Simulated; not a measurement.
# Ca3GeN: a strain scan, part 2 of 2

Aim: for Ca3GeN, strain the cell along the Voigt pattern (1, 0, 0, 0, 0, 0).

DFT PBEsol, scalar-relativistic, plane waves, PAW. The steps go on from the part before.

## Step 6: ε = 0.0750

input.yaml reads:

```yaml
crystal:
  lattice:
    - [5.1140975, 0.0, 0.0]
    - [0.0, 4.7573, 0.0]
    - [0.0, 0.0, 4.7573]
  atoms:
    - { symbol: Ca, position: [0.0, 0.5, 0.5] }
    - { symbol: Ca, position: [0.5, 0.0, 0.5] }
    - { symbol: Ca, position: [0.5, 0.5, 0.0] }
    - { symbol: Ge, position: [0.0, 0.0, 0.0] }
    - { symbol: "N", position: [0.5, 0.5, 0.5] }
basis:
  ecutwfc: 420
kpoints:
  mp_grid: { grid: [10, 10, 10] }
hamiltonian:
  xc: pbesol
scf:
  occupations: { method: gaussian, width: 0.15 }
output:
  forces: true
  stress: true
  eigenvalues: true
```

Log:

```text
Warning: RAYON_NUM_THREADS=1 ignored (pool sized by the plan → 1); use --threads N
Engine: dft, aarch64-unknown-linux-gnu
Pseudopotentials: kind: paw
Pseudopotential: Ca, paw, valence charge 10, recommended cutoff 420 eV (normal), Ca.paw
Pseudopotential: Ge, paw, valence charge 14, recommended cutoff 420 eV (normal), Ge.paw
Pseudopotential: N, paw, valence charge 5, recommended cutoff 420 eV (normal), N.paw
Functional definition: PBEsol
  exchange = pbesol_x
  correlation = pbesol_c
Crystal: 5 atoms, lattice volume = 115.742 Å³
Basis set: ecut = 420 eV, 2257 PW (Γ), exchange–correlation on 72×64×64 points (8 copies of the dense FFT grid, shifted against one another)
Bands: 30, of which v1, the nominal top of the filled ones, is band 25 counted from 1 (24 counted from 0)
Symmetry: 16 space group operations
Space group: P4/mmm (ITA 123), of the structure as read, at distance tolerance 4.9e-5 Å
k-points: 126 of 1000
Non-local potential: Ca, projectors of the file, l = 0: 3, l = 1: 2, l = 2: 2
Non-local potential: Ge, projectors of the file, l = 0: 2, l = 1: 2, l = 2: 3, l = 3: 1
Non-local potential: N, projectors of the file, l = 0: 2, l = 1: 2, l = 2: 1
PAW form: soft (Blöchl's): semilocal exchange-correlation on the pseudo side does not see the compensation charge
PAW frozen core: Ca, regenerated for the run's functional, and the local potential with it (the file was generated under x = pbe(κ = 0.804, μ = 0.2195149727645171), c = pbe(β = 0.06672455060314922))
PAW frozen core: Ge, regenerated for the run's functional, and the local potential with it (the file was generated under x = pbe(κ = 0.804, μ = 0.2195149727645171), c = pbe(β = 0.06672455060314922))
PAW frozen core: N, regenerated for the run's functional, and the local potential with it (the file was generated under x = pbe(κ = 0.804, μ = 0.2195149727645171), c = pbe(β = 0.06672455060314922))
PAW one-centre angular grid: Ca, 110 points (default); XC on 64 Gauss nodes
PAW one-centre angular grid: Ge, 590 points (default); XC on 64 Gauss nodes
PAW one-centre angular grid: N, 110 points (default); XC on 64 Gauss nodes
Initial density: superposition of atomic densities (neutral atoms: chi_scale 0, normalization atom), corrected by the library's trained network
Initial wavefunctions: pseudopotential atomic-orbital guess
Functional: x = pbesol(κ = 0.804, μ = 0.12345679012345678), c = pbesol(β = 0.046)
SCF iter   1: F=—  HF=-10017.043654 eV  |F-HF|=—  |Δ(HF+E_count)|=         —  Δρ=7.65e-3  dr2=8.89e-2  ethr=1.77e-3  ⟨swp⟩=7.9  Hψ=17187  notcnv=0
preconditioner: auto → Kerker (q_TF=auto, 2.364 Å⁻¹)  [metal: Δε(μ)=0.017 eV  Ē_g=6.059 eV  σ=0.150 eV  W_gap=0.06  n_scr=26 (ndim 8)  ℏωp=13.4 eV  f_vac=0.000  D(μ)=3.50/eV (n_scr^D=26)]
SCF iter   2: F=—  HF=-10017.029843 eV  |F-HF|=—  |Δ(HF+E_count)|=   1.38e-2  Δρ=2.68e-3  dr2=1.04e-2  ethr=1.81e-4  ⟨swp⟩=2.0  Hψ=5653  notcnv=0  defer=1
SCF iter   3: F=—  HF=-10017.028475 eV  |F-HF|=—  |Δ(HF+E_count)|=   1.37e-3  Δρ=1.14e-3  dr2=2.16e-3  ethr=2.13e-5  ⟨swp⟩=2.0  Hψ=4479  notcnv=0  defer=1
SCF iter   4: F=—  HF=-10017.028053 eV  |F-HF|=—  |Δ(HF+E_count)|=   4.23e-4  Δρ=2.67e-4  dr2=1.40e-4  ethr=4.41e-6  ⟨swp⟩=2.3  Hψ=5372  notcnv=0  defer=1
SCF iter   5: F=—  HF=-10017.028048 eV  |F-HF|=—  |Δ(HF+E_count)|=   4.49e-6  Δρ=9.10e-5  dr2=1.31e-5  ethr=2.85e-7  ⟨swp⟩=2.0  Hψ=6372  notcnv=0  defer=1
SCF iter   6: F=—  HF=-10017.028136 eV  |F-HF|=—  |Δ(HF+E_count)|=   8.81e-5  Δρ=4.02e-5  dr2=3.75e-6  ethr=2.66e-8  ⟨swp⟩=2.0  Hψ=6345  notcnv=0  defer=1
SCF iter   7: F=—  HF=-10017.028136 eV  |F-HF|=—  |Δ(HF+E_count)|=   5.20e-7  Δρ=1.29e-5  dr2=3.88e-7  ethr=7.65e-9  ⟨swp⟩=2.0  Hψ=6379  notcnv=0  defer=1
SCF iter   8: F=-10017.028136 eV  HF=-10017.028136 eV  |F-HF|=1.45e-8  |Δ(HF+E_count)|=   7.20e-8  Δρ=3.17e-6  dr2=2.89e-8  ethr=2.04e-10  ⟨swp⟩=8.8  Hψ=16395  notcnv=0
SCF 1 converged in 8 iterations: F = -10017.028136 eV  dr2 = 2.89e-8
SCF converged after 8 iterations
Free energy (F): -10017.028136 eV
Harris-Foulkes:  -10017.028136 eV  (|F-HF|=1.45e-8)
Internal energy: -10016.988567 eV  (E = F + TS)
E sigma→0 (E₀):  -10017.008351 eV
Entropy (-TS):   -0.039568 eV (-7.914 meV/atom)
Fermi energy:    6.924431 eV
--- Per-component energies (eV) ---
  E_band       = -557.541908
  E_kinetic    = 1072.316108
  E_local      = -4821.937104  (includes V_loc(G=0)·N_el)
  E_nonlocal   = 657.941877
  E_hartree    = 1854.501160
  E_xc         = -541.141660
  E_vxc        = -650.610979  (∫ρ·V_xc dr)
  E_paw        = -4610.228644  (= ΣΔE_a)
  E_vpaw       = -524.253043  (= ΣTr[D̂ρ^β])
  E_aug_tail   = 0.000295  (compensation charges beyond the density's cutoff)
  E_ewald      = -3629.743017
  E_core_change = 1.302418  (= ΣΔE_core)
  E_smearing   = -0.039568  (= −TS)
  E_closure    = -0.000000  (closes the sum)
  Σ components = -10017.028136   (vs F -10017.028136, Δ=0.00e0)
--- Forces (eV/Å), atoms counted from 1 ---
  atom   1  Ca    -0.00000000     0.00000000     0.00000000
  atom   2  Ca     0.00000000     0.00000000     0.00000000
  atom   3  Ca     0.00000000    -0.00000000     0.00000000
  atom   4  Ge    -0.00000000     0.00000000     0.00000000
  atom   5  N      0.00000000     0.00000000     0.00000000
  max |Σ_I F_I| component: 2.76e-30 eV/Å
--- Stress (GPa, compression-positive) ---
       -6.155915      -0.000000       0.000000
       -0.000000      -2.082346       0.000000
        0.000000       0.000000      -2.082346
  P = ⅓ Tr σ = -3.4402 GPa (-34.402 kbar)
--- Band table (eV; the first three rows and the last of 126) ---
  k-point 0: bands = ["-33.0740", "-32.7127", "-32.6464", "-16.3723", "-16.3675", "-16.3426", "-16.3426", "-16.3323", "-14.2733", "-14.2733", "-14.1936", "-13.9862", "-13.9862", "-13.8566", "-13.8266", "-13.6103", "-13.6103", "-4.9922", "-0.4105", "5.8558", "6.3105", "6.3105", "7.7667", "7.8750", "7.9981", "7.9981", "8.1403", "8.9871", "9.0023", "9.0023"]
  k-point 1: bands = ["-33.0739", "-32.7111", "-32.6480", "-16.3724", "-16.3675", "-16.3427", "-16.3426", "-16.3324", "-14.2723", "-14.2721", "-14.1893", "-13.9837", "-13.9816", "-13.8586", "-13.8287", "-13.6231", "-13.6161", "-4.9539", "-0.3788", "5.8533", "6.1227", "6.2998", "7.3020", "7.5790", "7.8241", "7.9666", "8.4314", "9.0415", "9.2661", "9.4213"]
  k-point 2: bands = ["-33.0734", "-32.7065", "-32.6528", "-16.3728", "-16.3674", "-16.3429", "-16.3426", "-16.3325", "-14.2695", "-14.2689", "-14.1774", "-13.9758", "-13.9688", "-13.8659", "-13.8330", "-13.6578", "-13.6320", "-4.8519", "-0.2929", "5.6967", "5.8483", "6.2730", "6.5065", "7.2466", "7.5162", "8.2028", "8.7245", "9.1543", "9.8197", "9.9369"]
  k-point 125: bands = ["-33.0706", "-32.6798", "-32.6798", "-16.3724", "-16.3665", "-16.3427", "-16.3427", "-16.3317", "-14.3332", "-14.2980", "-14.2980", "-14.1178", "-13.8563", "-13.8563", "-13.7983", "-13.7501", "-13.4711", "-3.9835", "0.1534", "4.5922", "4.6191", "4.6191", "6.1286", "6.1286", "6.3138", "9.3678", "9.3678", "9.9210", "10.8276", "10.8276"]
```

Run time: 29 s. Hardware: 1 thread of an Arm CPU, shared host; peak memory 0.56 GiB.

## Step 7: At ε = -0.0500

input.yaml, as its differences from that of step 6:

```diff
@@ -2,3 +2,3 @@
   lattice:
-    - [5.1140975, 0.0, 0.0]
+    - [4.519435, 0.0, 0.0]
     - [0.0, 4.7573, 0.0]
```

Log:

```text
[... 37 lines left out ...]
SCF 1 converged in 8 iterations: F = -10017.096648 eV  dr2 = 1.34e-8
SCF converged after 8 iterations
Free energy (F): -10017.096648 eV
Harris-Foulkes:  -10017.096648 eV  (|F-HF|=3.09e-9)
Internal energy: -10017.060289 eV  (E = F + TS)
E sigma→0 (E₀):  -10017.078468 eV
Entropy (-TS):   -0.036359 eV (-7.272 meV/atom)
Fermi energy:    8.079258 eV
--- Per-component energies (eV) ---
  E_band       = -488.379522
  E_kinetic    = 1082.167811
  E_local      = -4592.235571  (includes V_loc(G=0)·N_el)
  E_nonlocal   = 659.505981
  E_hartree    = 1771.674554
  E_xc         = -544.719064
  E_vxc        = -655.420092  (∫ρ·V_xc dr)
  E_paw        = -4611.300285  (= ΣΔE_a)
  E_vpaw       = -525.745764  (= ΣTr[D̂ρ^β])
  E_aug_tail   = 0.000445  (compensation charges beyond the density's cutoff)
  E_ewald      = -3783.456579
  E_core_change = 1.302418  (= ΣΔE_core)
  E_smearing   = -0.036359  (= −TS)
  E_closure    = -0.000000  (closes the sum)
  Σ components = -10017.096648   (vs F -10017.096648, Δ=0.00e0)
--- Forces (eV/Å), atoms counted from 1 ---
  atom   1  Ca     0.00000000    -0.00000000     0.00000000
  atom   2  Ca     0.00000000     0.00000000     0.00000000
  atom   3  Ca     0.00000000     0.00000000     0.00000000
  atom   4  Ge    -0.00000000     0.00000000     0.00000000
  atom   5  N     -0.00000000     0.00000000     0.00000000
  max |Σ_I F_I| component: 6.31e-30 eV/Å
--- Stress (GPa, compression-positive) ---
        6.821496      -0.000000       0.000000
       -0.000000       1.914622       0.000000
        0.000000       0.000000       1.914622
  P = ⅓ Tr σ = 3.5502 GPa (35.502 kbar)
--- Band table (eV; the first three rows and the last of 126) ---
  k-point 0: bands = ["-31.3227", "-31.2398", "-30.9346", "-15.0217", "-15.0158", "-15.0158", "-14.9831", "-14.9818", "-12.6704", "-12.6682", "-12.6682", "-12.4731", "-12.3499", "-12.3499", "-12.0589", "-12.0589", "-11.9548", "-4.0337", "0.5915", "7.3474", "7.3474", "7.7836", "9.1835", "9.1973", "9.1973", "9.2557", "9.4341", "10.1187", "10.3072", "10.3072"]
  k-point 1: bands = ["-31.3204", "-31.2415", "-30.9351", "-15.0217", "-15.0160", "-15.0158", "-14.9833", "-14.9818", "-12.6640", "-12.6607", "-12.6603", "-12.4751", "-12.3572", "-12.3527", "-12.0744", "-12.0595", "-11.9594", "-3.9945", "0.6259", "7.1661", "7.3413", "7.7728", "8.4665", "8.9567", "9.2024", "9.3065", "9.7469", "10.3444", "10.4470", "10.6205"]
  k-point 2: bands = ["-31.3139", "-31.2466", "-30.9364", "-15.0219", "-15.0165", "-15.0158", "-14.9836", "-14.9817", "-12.6459", "-12.6385", "-12.6372", "-12.4813", "-12.3788", "-12.3618", "-12.1157", "-12.0611", "-11.9716", "-3.8900", "0.7193", "6.7538", "7.3267", "7.6869", "7.7464", "8.5863", "8.8461", "9.5297", "10.1870", "10.4510", "11.0750", "11.2167"]
  k-point 125: bands = ["-31.2736", "-31.2736", "-30.9445", "-15.0198", "-15.0160", "-15.0160", "-14.9833", "-14.9807", "-13.0071", "-12.7025", "-12.6618", "-12.6618", "-12.3190", "-12.1201", "-12.0979", "-12.0979", "-11.8500", "-2.5766", "1.2588", "5.5572", "5.5572", "5.6365", "7.3132", "7.4898", "7.4898", "10.7163", "11.1050", "11.1050", "12.1637", "12.4984"]
```

Run time: 24 s. Hardware: 1 thread of an Arm CPU, shared host; peak memory 0.53 GiB.

## Step 8: ε = 0.0250

input.yaml, as its differences from that of step 7:

```diff
@@ -2,3 +2,3 @@
   lattice:
-    - [4.519435, 0.0, 0.0]
+    - [4.8762325, 0.0, 0.0]
     - [0.0, 4.7573, 0.0]
```

Log:

```text
Warning: RAYON_NUM_THREADS=1 ignored (pool sized by the plan → 1); use --threads N
[... 8 set-up lines as earlier in the session ...]
Crystal: 5 atoms, lattice volume = 110.358 Å³
Basis set: ecut = 420 eV, 2129 PW (Γ), exchange–correlation on 72×64×64 points (8 copies of the dense FFT grid, shifted against one another)
Bands: 30, of which v1, the nominal top of the filled ones, is band 25 counted from 1 (24 counted from 0)
[... 1 set-up line as earlier in the session ...]
Space group: P4/mmm (ITA 123), of the structure as read, at distance tolerance 4.8e-5 Å
k-points: 126 of 1000
[... 13 set-up lines as earlier in the session ...]
SCF iter   1: F=—  HF=-10017.200090 eV  |F-HF|=—  |Δ(HF+E_count)|=         —  Δρ=9.11e-3  dr2=1.36e-1  ethr=1.77e-3  ⟨swp⟩=7.9  Hψ=17003  notcnv=0
preconditioner: auto → Kerker (q_TF=auto, 2.383 Å⁻¹)  [metal: Δε(μ)=0.024 eV  Ē_g=18.093 eV  σ=0.150 eV  W_gap=0.09  n_scr=26 (ndim 8)  ℏωp=23.2 eV  f_vac=0.000  D(μ)=3.79/eV (n_scr^D=26)]
SCF iter   2: F=—  HF=-10017.181518 eV  |F-HF|=—  |Δ(HF+E_count)|=   1.86e-2  Δρ=3.48e-3  dr2=2.30e-2  ethr=2.78e-4  ⟨swp⟩=1.9  Hψ=5062  notcnv=0  defer=2
SCF iter   3: F=—  HF=-10017.178278 eV  |F-HF|=—  |Δ(HF+E_count)|=   3.24e-3  Δρ=7.16e-4  dr2=5.69e-4  ethr=4.70e-5  ⟨swp⟩=2.0  Hψ=4461  notcnv=0  defer=9
SCF iter   4: F=—  HF=-10017.178233 eV  |F-HF|=—  |Δ(HF+E_count)|=   4.55e-5  Δρ=3.01e-4  dr2=1.99e-4  ethr=1.16e-6  ⟨swp⟩=2.0  Hψ=6358  notcnv=0  defer=6
SCF iter   5: F=—  HF=-10017.178177 eV  |F-HF|=—  |Δ(HF+E_count)|=   5.57e-5  Δρ=1.41e-4  dr2=3.65e-5  ethr=4.06e-7  ⟨swp⟩=2.0  Hψ=6316  notcnv=0  defer=5
SCF iter   6: F=—  HF=-10017.178264 eV  |F-HF|=—  |Δ(HF+E_count)|=   8.71e-5  Δρ=8.95e-5  dr2=1.05e-5  ethr=7.44e-8  ⟨swp⟩=2.0  Hψ=4607  notcnv=0  defer=8
SCF iter   7: F=—  HF=-10017.178262 eV  |F-HF|=—  |Δ(HF+E_count)|=   1.66e-6  Δρ=1.11e-5  dr2=1.92e-7  ethr=2.14e-8  ⟨swp⟩=2.0  Hψ=4504  notcnv=0  defer=8
SCF iter   8: F=-10017.178262 eV  HF=-10017.178262 eV  |F-HF|=1.07e-8  |Δ(HF+E_count)|=   5.03e-9  Δρ=4.07e-6  dr2=2.77e-8  ethr=2.04e-10  ⟨swp⟩=8.6  Hψ=16445  notcnv=0
SCF 1 converged in 8 iterations: F = -10017.178262 eV  dr2 = 2.77e-8
SCF converged after 8 iterations
Free energy (F): -10017.178262 eV
Harris-Foulkes:  -10017.178262 eV  (|F-HF|=1.07e-8)
Internal energy: -10017.134154 eV  (E = F + TS)
E sigma→0 (E₀):  -10017.156208 eV
Entropy (-TS):   -0.044109 eV (-8.822 meV/atom)
Fermi energy:    7.342247 eV
--- Per-component energies (eV) ---
  E_band       = -531.756625
  E_kinetic    = 1075.652330
  E_local      = -4731.374800  (includes V_loc(G=0)·N_el)
  E_nonlocal   = 658.466480
  E_hartree    = 1821.329954
  E_xc         = -542.409131
  E_vxc        = -652.318350  (∫ρ·V_xc dr)
  E_paw        = -4610.629905  (= ΣΔE_a)
  E_vpaw       = -524.841124  (= ΣTr[D̂ρ^β])
  E_aug_tail   = 0.000336  (compensation charges beyond the density's cutoff)
  E_ewald      = -3689.471836
  E_core_change = 1.302418  (= ΣΔE_core)
  E_smearing   = -0.044109  (= −TS)
  E_closure    = -0.000000  (closes the sum)
  Σ components = -10017.178262   (vs F -10017.178262, Δ=0.00e0)
--- Forces (eV/Å), atoms counted from 1 ---
  atom   1  Ca    -0.00000000    -0.00000000     0.00000000
  atom   2  Ca     0.00000000     0.00000000     0.00000000
  atom   3  Ca     0.00000000     0.00000000     0.00000000
  atom   4  Ge    -0.00000000     0.00000000     0.00000000
  atom   5  N     -0.00000000     0.00000000     0.00000000
  max |Σ_I F_I| component: 6.31e-30 eV/Å
--- Stress (GPa, compression-positive) ---
       -2.532484      -0.000000       0.000000
       -0.000000      -0.882957       0.000000
        0.000000       0.000000      -0.882957
  P = ⅓ Tr σ = -1.4328 GPa (-14.328 kbar)
--- Band table (eV; the first three rows and the last of 126) ---
  k-point 0: bands = ["-32.3108", "-32.1709", "-32.1156", "-15.8482", "-15.8446", "-15.8346", "-15.8346", "-15.8281", "-13.6015", "-13.6015", "-13.5820", "-13.4035", "-13.4035", "-13.3357", "-13.1657", "-13.0799", "-13.0799", "-4.6428", "-0.0252", "6.5117", "6.6853", "6.6853", "8.3592", "8.4488", "8.4488", "8.4562", "8.5194", "9.4666", "9.4666", "9.5379"]
  k-point 1: bands = ["-32.3100", "-32.1700", "-32.1172", "-15.8484", "-15.8446", "-15.8347", "-15.8346", "-15.8282", "-13.5973", "-13.5967", "-13.5759", "-13.4037", "-13.4024", "-13.3376", "-13.1698", "-13.0944", "-13.0853", "-4.6042", "0.0072", "6.5006", "6.5054", "6.6765", "7.7418", "8.1576", "8.2522", "8.5444", "8.8988", "9.5051", "9.7485", "9.8130"]
  k-point 2: bands = ["-32.3079", "-32.1671", "-32.1220", "-15.8487", "-15.8445", "-15.8350", "-15.8346", "-15.8283", "-13.5861", "-13.5828", "-13.5588", "-13.4033", "-13.3989", "-13.3440", "-13.1804", "-13.1341", "-13.0999", "-4.5011", "0.0954", "6.0812", "6.4906", "6.6550", "6.9516", "7.8179", "7.9204", "8.7676", "9.2423", "9.6157", "10.3227", "10.3733"]
  k-point 125: bands = ["-32.2956", "-32.1492", "-32.1492", "-15.8484", "-15.8435", "-15.8348", "-15.8348", "-15.8272", "-13.8053", "-13.6291", "-13.6291", "-13.5797", "-13.2696", "-13.2696", "-13.2070", "-13.0884", "-12.9629", "-3.5130", "0.5690", "4.9518", "4.9717", "4.9717", "6.6219", "6.6219", "6.6958", "10.0419", "10.0419", "10.2345", "11.4018", "11.4018"]
```

Run time: 27 s. Hardware: 1 thread of an Arm CPU, shared host; peak memory 0.55 GiB.

## Step 9: Results of the scan

Collected from the runs (energy zero: the undisturbed cell):

```csv
ε,ΔE (meV/atom),stress on the pattern (GPa),pressure (GPa)
-0.1000,98.6,-16.49,8.5
-0.0500,20.9,-6.82,3.6
0.0000,0.0,0.08,-0.1
0.0250,4.5,2.53,-1.4
0.0750,34.6,6.16,-3.4
```

## Step 10: What came out

The summary covers parts 1 to 2.

| quantity | value |
| --- | --- |
| slope of the stress at ε = 0, from the points at -0.0500, 0 and 0.0250 | 111 GPa |

What this shows: The slope of the stress at zero strain, 111 GPa, estimates C11 with clamped ions in this Cartesian frame; letting the atoms relax could not make it stiffer. The step is wide, so higher orders mix in. No sampled point lies below the undisturbed cell. Spin polarisation is off in the runs that give these values; a magnetic solution could lie lower.
